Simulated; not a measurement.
# Fe (P6_3/mmc): which magnetic order lies lowest, part 2 of 2

Aim: at the geometry relaxed with parallel moments, start Fe (P6_3/mmc) in several magnetic orders and compare their energies. The run doesn't test whether this is the element's stable form.

DFT PBEsol, scalar-relativistic, plane waves, PAW. The steps go on from the part before.

## 9. Relaxing the chosen order

This is Fe in the hcp structure; at room conditions it is bcc.

The input, input.yaml:

```yaml
crystal:
  lattice:
    - [-2.4296151989, 0.0, 0.0]
    - [0.0, 0.0, -3.8384250565]
    - [0.0, -4.2082169673, 0.0]
  atoms:
    - { symbol: Fe, position: [0.0, -0.25, -0.3333333333], spin: 0.7 }
    - { symbol: Fe, position: [-0.5, -0.75, -0.1666666667], spin: -0.7 }
    - { symbol: Fe, position: [0.5, -0.25, 0.1666666667], spin: -0.7 }
    - { symbol: Fe, position: [0.0, -0.75, 0.3333333333], spin: 0.7 }
basis:
  ecutwfc: 420
  ecutrho_ratio: 4
kpoints:
  mp_grid: { grid: [18, 12, 10] }
hamiltonian:
  xc: pbesol
scf:
  occupations: { method: gaussian, width: 0.05 }
  lower_state_search: "off"
output:
  forces: true
  stress: true
  eigenvalues: true
  populations: true
magnetization:
  spin_polarized: true
relax:
  f_tol: 0.01
  max_steps: 30
  cell: { stress_tol: 0.05 }
checkpoint:
  read: start.run
  write: ck
  compress: false
  write_wavefunctions: false
  write_every: 100000
```

It reads its starting density from start.run, saved by an earlier run on this cell.

Started as:

```
> dft run input.yaml --threads 1 --pin off --max-ram 2560MiB --backend cpu --events-out ev --progress --plain --runs-dir out
```

The log of the run:

```text
Warning: checkpoint.read: spin seed differs: saved 66c25fb7b11b…, current a72785164dc5…; the loaded state replaces the seed-built initial guess (but the starting_ns of a DFT+U solve that opens without the state's occupation matrices), so the run may converge into the producing seed's basin, or, where the symmetry group that follows from this deck's starting moments and starting_ns does not hold the saved magnetisation, lose that magnetisation at its first build. Where atoms have moved since the state was saved, this difference can also decide whether moments are moved with them. A self-consistent run of this deck without the state starts from its starting moments and, under a DFT+U term, its starting_ns
Warning: RAYON_NUM_THREADS=1 ignored (pool sized by the plan → 1); use --threads N
Engine: dft, x86_64-unknown-linux-gnu
Pseudopotentials: kind: paw
Pseudopotential: Fe, paw, valence charge 16, recommended cutoff 420 eV (normal), Fe.paw
Functional definition: PBEsol
  exchange = pbesol_x
  correlation = pbesol_c
Crystal: 4 atoms, lattice volume = 39.245 Å³
Basis set: ecut = 420 eV, 771 PW (Γ), exchange–correlation on 36×54×60 points (8 copies of the dense FFT grid, shifted against one another)
Bands: 41, of which v1, the nominal top of the filled ones, is band 32 counted from 1 (31 counted from 0)
Symmetry: 8 space group operations
Space group: Pmma (ITA 51), of the structure as read, at distance tolerance 3.4e-5 Å
Magnetic group: BNS 51.301 (UNI 399), of the structure as read, at distance tolerance 3.4e-5 Å
k-points: 420 of 2160
Non-local potential: Fe, projectors of the file, l = 0: 3, l = 1: 2, l = 2: 3, l = 3: 1
PAW form: soft (Blöchl's): semilocal exchange-correlation on the pseudo side does not see the compensation charge
PAW frozen core: Fe, regenerated for the run's functional, and the local potential with it (the file was generated under x = pbe(κ = 0.804, μ = 0.2195149727645171), c = pbe(β = 0.06672455060314922))
PAW one-centre angular grid: Fe, 590 points (default); XC on 64 Gauss nodes
Initial density: read from a saved state, or passed on in memory by an earlier SCF of this step, an earlier step, the calling program or the single point that the run made first
Stability of the state it starts from, as read at its close in the collinear treatment: not read negative (Ritz values of 1 − χ₀K, real part plus size of imaginary part, from 0.18 to 0.18, by its mixing steps under the symmetry group of the SCF that read it); its run was given moments
Starting moments: Σ|m| = 2.8 μB on 4 of 4 sites; this step starts from the density that it was given
Initial wavefunctions: pseudopotential atomic-orbital guess
Functional: x = pbesol(κ = 0.804, μ = 0.12345679012345678), c = pbesol(β = 0.046)
the translation (0.5, 0, 0.5) carries every atom to within crystal.symmetry.tolerance of an atom of its element with the starting moment reversed, but both spin channels are solved: the run starts from a saved state that isn't shown to keep it, or this solve from the single point that its walk made first
iter 1 solved again at ethr=3.42e-8 eV; its pass at ethr=3.10e-3 eV (dr2=2.19e-5 eV) is discarded
SCF iter   1: F=—  HF=-17795.526706 eV  |F-HF|=—  |Δ(HF+E_count)|=         —  Δρ=3.81e-4 (↑3.81e-4 ↓3.81e-4)  dr2=2.70e-5  dr2_m=2.91e-5  M=-0.000 μB ∫|m|=2.641 μB  β_m=0.30  ethr=3.42e-8  ⟨swp⟩=3.6  Hψ=213527  notcnv=0
preconditioner: auto → Kerker (q_TF=auto, 2.960 Å⁻¹)  [metal: Δε(μ)=0.001 eV  Ē_g=5.643 eV  σ=0.050 eV  W_gap=0.01  n_scr=10 (ndim 8)  ℏωp=33.5 eV  f_vac=0.000  D(μ)=3.83/eV (n_scr^D=46)]
spin=Collinear: Kerker preconditioning applied to the charge; magnetization (m = ρ↑ − ρ↓) channel mixes plain (no charge-response kernel on spin).
SCF iter   2: F=—  HF=-17795.526712 eV  |F-HF|=—  |Δ(HF+E_count)|=   6.51e-6  Δρ=2.67e-4 (↑2.67e-4 ↓2.67e-4)  dr2=8.52e-6  dr2_m=1.80e-5  M=-0.000 μB ∫|m|=2.641 μB  β_m=0.63  ethr=3.42e-8  ⟨swp⟩=1.1  Hψ=35717  notcnv=0
SCF iter   3: F=—  HF=-17795.526732 eV  |F-HF|=—  |Δ(HF+E_count)|=   1.99e-5  Δρ=7.96e-5 (↑7.95e-5 ↓7.96e-5)  dr2=1.95e-6  dr2_m=1.48e-6  M=-0.000 μB ∫|m|=2.641 μB  β_m=0.67  ethr=1.33e-8  ⟨swp⟩=2.1  Hψ=57033  notcnv=0
SCF iter   4: F=—  HF=-17795.526734 eV  |F-HF|=—  |Δ(HF+E_count)|=   1.61e-6  Δρ=3.83e-5 (↑3.83e-5 ↓3.71e-5)  dr2=6.34e-7  dr2_m=2.42e-7  M=-0.000 μB ∫|m|=2.641 μB  β_m=0.65  ethr=3.04e-9  ⟨swp⟩=2.0  Hψ=58033  notcnv=0
SCF iter   5: F=—  HF=-17795.526734 eV  |F-HF|=—  |Δ(HF+E_count)|=   3.97e-8  Δρ=2.85e-5 (↑1.64e-5 ↓2.85e-5)  dr2=1.02e-7  dr2_m=1.65e-7  M=0.000 μB ∫|m|=2.642 μB  β_m=0.82  ethr=9.91e-10  ⟨swp⟩=2.0  Hψ=46794  notcnv=0
SCF iter   6: F=—  HF=-17795.526734 eV  |F-HF|=—  |Δ(HF+E_count)|=   3.23e-7  Δρ=8.56e-5 (↑8.56e-5 ↓4.80e-5)  dr2=7.06e-6  dr2_m=1.48e-7  M=-0.000 μB ∫|m|=2.642 μB  β_m=0.63  ethr=1.56e-10  ⟨swp⟩=5.3  Hψ=140714  notcnv=0  recentre
iter 7 did not close the SCF: its close was put off for a magnetic moment that had not settled (scf_convergence_deferred on its scf_iter line)
SCF iter   7: F=-17795.526734 eV  HF=-17795.526734 eV  |F-HF|=2.18e-8  |Δ(HF+E_count)|=   1.88e-7  Δρ=2.09e-5 (↑1.28e-5 ↓2.09e-5)  dr2=4.80e-8  dr2_m=9.10e-8  M=0.000 μB ∫|m|=2.643 μB  β_m=0.57  ethr=1.56e-10  ⟨swp⟩=2.9  Hψ=133223  notcnv=0
iter 8 did not close the SCF: its close was put off for a magnetic moment that had not settled (scf_convergence_deferred on its scf_iter line)
SCF iter   8: F=-17795.526734 eV  HF=-17795.526734 eV  |F-HF|=4.72e-9  |Δ(HF+E_count)|=   1.05e-7  Δρ=7.33e-6 (↑7.33e-6 ↓7.09e-6)  dr2=2.19e-9  dr2_m=1.70e-8  M=0.000 μB ∫|m|=2.645 μB  β_m=0.90  ethr=7.50e-11  ⟨swp⟩=2.1  Hψ=122561  notcnv=0
SCF iter   9: F=-17795.526734 eV  HF=-17795.526734 eV  |F-HF|=3.34e-9  |Δ(HF+E_count)|=   2.70e-8  Δρ=2.92e-6 (↑2.88e-6 ↓2.92e-6)  dr2=5.55e-9  dr2_m=5.80e-10  M=0.000 μB ∫|m|=2.647 μB  ethr=3.42e-12  ⟨swp⟩=1.4  Hψ=113441  notcnv=0
SCF 1 converged in 9 iterations: F = -17795.526734 eV  dr2 = 5.55e-9
relax step   1: F+E_penalty+E_count = -17795.52673420 eV  Δ(F+E_penalty+E_count) = +0.000e0 eV  max|allowed force component| = 7.881e-2 eV/Å  Δτ_max = 0.0000 Å  P = +2.694 GPa  Ω = 39.245 Å³  (9 SCF iters, dr2 threshold 1.00e-7 eV, accepted)
[... 18 lines left out ...]
relax step   2: F+E_penalty+E_count = -17795.53327796 eV  Δ(F+E_penalty+E_count) = -6.544e-3 eV  max|allowed force component| = 5.524e-2 eV/Å  Δτ_max = 0.0038 Å  P = +1.783 GPa  Ω = 39.421 Å³  energy of the carried Pulay correction = -1.539e-4 eV  (10 SCF iters, dr2 threshold 4.00e-7 eV, accepted)
[... 16 lines left out ...]
relax step   3: F+E_penalty+E_count = -17795.53814544 eV  Δ(F+E_penalty+E_count) = -4.867e-3 eV  max|allowed force component| = 4.565e-3 eV/Å  Δτ_max = 0.0081 Å  P = +0.079 GPa  Ω = 39.776 Å³  energy of the carried Pulay correction = -4.626e-4 eV  (9 SCF iters, dr2 threshold 4.00e-7 eV, accepted)
[... 15 lines left out ...]
relax step   4: F+E_penalty+E_count = -17795.53818293 eV  Δ(F+E_penalty+E_count) = -3.749e-5 eV  max|allowed force component| = 6.732e-4 eV/Å  Δτ_max = 0.0009 Å  P = +0.076 GPa  Ω = 39.791 Å³  energy of the carried Pulay correction = -4.758e-4 eV  (8 SCF iters, dr2 threshold 1.34e-7 eV, accepted)
[... 13 lines left out ...]
relax step   5: F+E_penalty+E_count = -17795.53817142 eV  Δ(F+E_penalty+E_count) = +1.151e-5 eV  max|allowed force component| = 2.215e-4 eV/Å  Δτ_max = 0.0001 Å  P = -0.033 GPa  Ω = 39.807 Å³  energy of the carried Pulay correction = -4.902e-4 eV  (7 SCF iters, dr2 threshold 3.80e-8 eV, accepted)
[... 16 lines left out ...]
relax step   6: F+E_penalty+E_count = -17795.53878141 eV  Δ(F+E_penalty+E_count) = -6.100e-4 eV  max|allowed force component| = 2.466e-4 eV/Å  Δτ_max = 0.0000 Å  P = +0.004 GPa  Ω = 39.807 Å³  stress off target by 4.12e-2 GPa  SCF on the basis re-selected at this cell (its energy is not comparable with the rows above)  (10 SCF iters)
basis re-selected at this cell: Δ(F+E_penalty+E_count) = -6.100e-4 eV, ΔP = +0.037 GPa vs the last step (what re-selecting the basis moved, of the pressure what is left beyond the Pulay correction that the steps carried, after the strain that the cell walked since its last selection, with what the two solves' SCF thresholds leave and, on support functions, any second-order correction that the steps lacked; it is no measure of the basis error at this ecutwfc). This SCF's stress stands 4.12e-2 GPa from its target on what of the cell is left free (relax.cell.stress_tol is 5.00e-2 GPa) and its largest allowed force component is 2.47e-4 eV/Å (relax.f_tol is 1.00e-2 eV/Å): within both
SCF converged after 10 iterations
Magnetization: 0.0000 μB (32.0000 up, 32.0000 down)
Absolute magnetization: 3.4670 μB (∫|ρ↑−ρ↓|, with the PAW one-centre terms)
Spin contamination: 0.9163 ħ² per cell (⟨S²⟩ above its minimum at these occupations)
Per-site moments (μB) at R_I (Å): [(0.8385760183268369, 0.984087848522043), (-0.8385757243141305, 0.9840882015463661), (-0.8385757243141305, 0.9840882015463661), (0.8385760183268376, 0.984087848522043)]
Free energy (F): -17795.538781 eV
Harris-Foulkes:  -17795.538781 eV  (|F-HF|=2.91e-11)
Internal energy: -17795.534089 eV  (E = F + TS)
E sigma→0 (E₀):  -17795.536435 eV
Entropy (-TS):   -0.004692 eV (-1.173 meV/atom)
Fermi energy:    21.611095 eV
--- Per-component energies (eV) ---
  E_band       = -675.087263
  E_kinetic    = 1424.373098
  E_local      = -7583.239128  (includes V_loc(G=0)·N_el)
  E_nonlocal   = 858.434370
  E_hartree    = 3207.983081
  E_xc         = -476.602318
  E_vxc        = -616.573830  (∫ρ·V_xc dr)
  E_paw        = -5328.920460  (= ΣΔE_a)
  E_vpaw       = -1174.051963  (= ΣTr[D̂ρ^β])
  E_aug_tail   = 0.003821  (compensation charges beyond the density's cutoff)
  E_ewald      = -9898.283360
  E_core_change = 0.716807  (= ΣΔE_core)
  E_smearing   = -0.004692  (= −TS)
  E_closure    = 0.000000  (closes the sum)
  Σ components = -17795.538781   (vs F -17795.538781, Δ=0.00e0)
--- Forces (eV/Å), atoms counted from 1 ---
  atom   1  Fe     0.00000000    -0.00024656     0.00000000
  atom   2  Fe     0.00000000     0.00023212     0.00000000
  atom   3  Fe     0.00000000    -0.00023212     0.00000000
  atom   4  Fe     0.00000000     0.00024656     0.00000000
  max |Σ_I F_I| component: 5.42e-20 eV/Å
--- Stress (GPa, compression-positive) ---
       -0.041226       0.000000       0.000000
        0.000000       0.037592       0.000000
        0.000000       0.000000       0.016757
  P = ⅓ Tr σ = 0.0044 GPa (0.044 kbar)
--- Band table (eV; the first three rows and the last of 840) ---
  k-point 0 ↑: bands = ["-65.8427", "-65.7837", "-64.8719", "-64.8265", "-32.1953", "-32.1107", "-32.0006", "-31.9212", "-31.8395", "-31.7909", "-31.1400", "-31.0659", "-30.9528", "-30.9135", "-30.8679", "-30.8462", "12.3214", "16.3540", "16.7928", "16.9149", "17.2276", "19.1776", "19.5526", "19.6855", "19.7686", "19.8560", "19.9591", "20.2479", "20.2768", "20.3382", "20.6474", "20.6509", "21.8836", "22.3865", "22.3944", "22.4940", "22.7663", "22.8481", "24.3578", "26.2758", "30.4242"]
[... 3 lines left out ...]
--- Relaxed structure (5 steps of the walk, 5 accepted, 1 SCFs on fresh bases) ---
  F+E_penalty+E_count = -17795.53878141 eV   max|allowed force component| = 2.466e-4 eV/Å   (the final SCF, on the basis selected at the relaxed cell)
  cell:  # Å, volume = 39.8074 Å³
    - [-2.4144797074386886, 0.0, 0.0]
    - [0.0, 0.0, -3.874090261686918]
    - [0.0, -4.255695922788822, 0.0]
  atoms:
    - { symbol: Fe, position: [-0.0, -0.24999999999999997, -0.33638690275142263] }
    - { symbol: Fe, position: [-0.5, -0.75, -0.1636132695033271] }
    - { symbol: Fe, position: [0.5, -0.24999999999999997, 0.1636132695033271] }
    - { symbol: Fe, position: [0.0, -0.75, 0.33638690275142263] }
--- Löwdin populations: 4 sites ---
  site symbol       q [e]    m [muB]
     0     Fe     15.8106     0.8605
     1     Fe     15.8106    -0.8605
     2     Fe     15.8106    -0.8605
     3     Fe     15.8106     0.8605
  spilling = 0.011840 (of n_electrons = 64.000000)
```

It took 11 min on 1 thread of Intel Xeon at 2.70GHz, shared host; peak memory 1.2 GiB.

Step by step:

```csv
step,energy from step 1 (meV/atom),largest force component (eV/Å),pressure (GPa),volume (Å³/atom)
1,0.0,0.079,2.69,9.811
2,-1.6,0.055,1.78,9.855
3,-2.9,0.005,0.08,9.944
4,-2.9,0.001,0.08,9.948
5,-2.9,0.000,-0.03,9.952
6,-3.0,0.000,0.00,9.952
```

Step 1 is the start. Step 6 repeats the geometry before it on a plane-wave basis chosen anew for the final cell, which shifts the energy by -0.2 meV/atom.

This gives: volume 9.952 Å³/atom, pressure 0.00 GPa, a metal on this mesh, moments in the atoms' spheres Fe 0.84, -0.84 μB.

## 10. What came out

What follows sums up all 2 parts.

| quantity | value |
| --- | --- |
| orders tried | 5 |
| lowest | antiferromagnetic, propagation vector (0, 1/2, 0) |
| largest moment there | 0.64 μB |
| next above it | no spin polarisation, 5.6 meV/atom |
| volume in the chosen order | 9.95 Å³/atom at 0.00 GPa |

What this shows: Of the orders that kept their pattern, the lowest is: antiferromagnetic, propagation vector (0, 1/2, 0). The next lies 5.6 meV/atom higher. Where the order wasn't kept, moments died or turned during the run, so that row belongs to another state than the one started. Under stress at this geometry, and so lower once relaxed: antiferromagnetic, propagation vector (0, 1/2, 0) (2.7 GPa). Only these orders were tried, at zero temperature; the one found in experiment may not be among them. A run loses the moments it was seeded with; other starts can end magnetic.
